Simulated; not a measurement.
# CaTi6: a trial structure relaxed, part 3 of 3

Where does this trial cell of CaTi6 go when cell and atoms are let free?

DFT PBE, scalar-relativistic, plane waves, PAW. The steps go on from the part before.

## 4. Spin check on a coarse mesh

input.yaml

```yaml
crystal:
  lattice:
    - [0.0, 4.1704016998, 4.1704016998]
    - [4.1704016998, 0.0, 4.1704016998]
    - [4.1704016998, 4.1704016998, 0.0]
  atoms:
    - { symbol: Ca, position: [0.0, 0.0, 0.0] }
    - { symbol: Ti, position: [0.5, 0.5, 0.0], spin: 1.0 }
    - { symbol: Ti, position: [0.5, 0.0, 0.5], spin: 1.0 }
    - { symbol: Ti, position: [0.0, 0.0, 0.5], spin: 1.0 }
    - { symbol: Ti, position: [0.0, 0.5, 0.0], spin: 1.0 }
    - { symbol: Ti, position: [0.0, 0.5, 0.5], spin: 1.0 }
    - { symbol: Ti, position: [0.5, 0.0, 0.0], spin: 1.0 }
basis:
  ecutwfc: 420
kpoints:
  mp_grid: { grid: [4, 4, 4] }
hamiltonian:
  xc: pbe
scf:
  occupations: { method: gaussian, width: 0.1 }
  lower_state_search: "off"
output:
  forces: true
  stress: true
  eigenvalues: true
  populations: true
magnetization:
  spin_polarized: true
```

On the command line:

```sh
> dft run input.yaml --threads 1 --pin off --max-ram 2048MiB --backend cpu --events-out ev --progress --plain --runs-dir out
```

Log (excerpt; [...] marks lines left out):

```text
[...]
SCF converged after 20 iterations
Magnetization: -0.0000 μB (41.0000 up, 41.0000 down)
Absolute magnetization: 0.0000 μB (∫|ρ↑−ρ↓|, with the PAW one-centre terms)
Spin contamination: 0.0000 ħ² per cell (⟨S²⟩ above its minimum at these occupations)
[...]
Free energy (F): -16809.512305 eV
[...]
E sigma→0 (E₀):  -16809.475802 eV
Entropy (-TS):   -0.073006 eV (-10.429 meV/atom)
Fermi energy:    10.678058 eV
[...]
       -0.000000       0.000000       0.044588
  P = ⅓ Tr σ = 0.0446 GPa (0.446 kbar)
--- Band table (eV; the first three rows and the last of 16) ---
[...]
--- Löwdin populations: 7 sites ---
  site symbol       q [e]    m [muB]
     0     Ca      8.7249    -0.0000
     1     Ti     11.9958    -0.0000
     2     Ti     11.9958    -0.0000
     3     Ti     11.9958    -0.0000
     4     Ti     11.9958    -0.0000
     5     Ti     11.9958    -0.0000
     6     Ti     11.9958    -0.0000
  spilling = 0.015858 (of n_electrons = 82.000000)
```

It took 17 s on 1 thread of Arm Neoverse V2, shared host; peak memory 0.46 GiB.

Site by site:

```
atom  Löwdin electrons
 Ca1              8.72
 Ti2             12.00
 Ti3             12.00
 Ti4             12.00
 Ti5             12.00
 Ti6             12.00
 Ti7             12.00
```

The Löwdin counts miss 1.30 of the 82 electrons, which the atomic orbitals do not span, so they are no charges.

The same cell is solved with trial moments on Ti. The largest site moment that stays is 0.00 μB and the cell's total 0.00 μB. The workflow keeps spin only above 0.25 μB on a site, so the next run goes without spin.

## 5. Full relaxation

The end of the coarse run is made exact in the group found at a tolerance of 0.06 Å and reduced to its primitive cell.

input.yaml

```yaml
crystal:
  lattice:
    - [0.0, 4.1704016998, 4.1704016998]
    - [4.1704016998, 0.0, 4.1704016998]
    - [4.1704016998, 4.1704016998, 0.0]
  atoms:
    - { symbol: Ca, position: [0.0, 0.0, 0.0] }
    - { symbol: Ti, position: [0.5, 0.5, 0.0] }
    - { symbol: Ti, position: [0.5, 0.0, 0.5] }
    - { symbol: Ti, position: [0.0, 0.0, 0.5] }
    - { symbol: Ti, position: [0.0, 0.5, 0.0] }
    - { symbol: Ti, position: [0.0, 0.5, 0.5] }
    - { symbol: Ti, position: [0.5, 0.0, 0.0] }
basis:
  ecutwfc: 420
kpoints:
  mp_grid: { grid: [8, 8, 8] }
hamiltonian:
  xc: pbe
scf:
  occupations: { method: gaussian, width: 0.1 }
output:
  forces: true
  stress: true
  eigenvalues: true
relax:
  adjacent_minimum: "off"
  f_tol: 0.01
  max_steps: 80
  cell: { stress_tol: 0.05 }
```

On the command line:

```sh
> dft run input.yaml --threads 1 --pin off --max-ram 2048MiB --backend cpu --events-out ev --progress --plain --runs-dir out
```

Log (excerpt; [...] marks lines left out):

```text
Warning: RAYON_NUM_THREADS=1 ignored (pool sized by the plan → 1); use --threads N
[...]
[... 4 set-up lines as earlier in the session ...]
[...]
Crystal: 7 atoms, lattice volume = 145.065 Å³
[...]
  cell:  # Å, volume = 145.0653 Å³
    - [0.0, 4.1704016998, 4.1704016998]
    - [4.1704016998, 0.0, 4.1704016998]
    - [4.1704016998, 4.1704016998, 0.0]
  atoms:
    - { symbol: Ca, position: [0.0, 0.0, 0.0] }
    - { symbol: Ti, position: [0.5, 0.5, 0.0] }
    - { symbol: Ti, position: [0.5, 0.0, 0.5] }
    - { symbol: Ti, position: [0.0, 0.0, 0.5] }
    - { symbol: Ti, position: [0.0, 0.5, 0.0] }
    - { symbol: Ti, position: [0.0, 0.5, 0.5] }
    - { symbol: Ti, position: [0.5, 0.0, 0.0] }
```

Run time: 28 s. Hardware: 1 thread of Arm Neoverse V2, shared host; peak memory 0.48 GiB.

The steps of the relaxation:

```csv
step,energy from step 1 (eV/cell),largest force component (eV/Å),pressure (GPa),volume (Å³)
1,0.0000,0.0000,0.03,145.07
2,0.0000,0.0000,0.03,145.07
```

Step 1 is the start. Step 2 repeats the geometry before it on a plane-wave basis chosen anew for that cell, so its energy need not be comparable with the rows above.

Lengths and angles in the start's conventional setting:

|  | before | after | change |
| --- | --- | --- | --- |
| a (Å) | 8.341 | 8.341 | 0.0 % |
| b (Å) | 8.341 | 8.341 | 0.0 % |
| c (Å) | 8.341 | 8.341 | 0.0 % |
| volume (Å³/atom) | 20.72 | 20.72 | 0.0 % |
| shortest distance (Å) | 2.949 | 2.949 | 0.0 % |
| space group (0.01 Å) | Fm-3m | Fm-3m | same |

Forces and stress were held to the start's 48 operations: a distortion of lower symmetry was not tested.

## 6. Results

What follows sums up all 3 parts. Changes of volume or cell count from the first structure of part 1.

| quantity | value |
| --- | --- |
| symmetry at the end (tolerance 0.05 Å) | space group Fm-3m (No. 225) |
| conventional cell | a = 8.341 Å, b = 8.341 Å, c = 8.341 Å, α = 90.00°, β = 90.00°, γ = 90.00° |
| volume | 20.72 Å³/atom |
| energy over the elements | +0.77 eV/atom |
| gap on the mesh | none (metal) |

In words: The space group Fm-3m (No. 225) is kept, and the volume per atom grows by 26.3 % from the first guess. The formation energy is positive, so the separate elements lie lower. No finished test with a distortion of lower symmetry is shown, so the end may be a saddle point. Other magnetic orders were not searched.
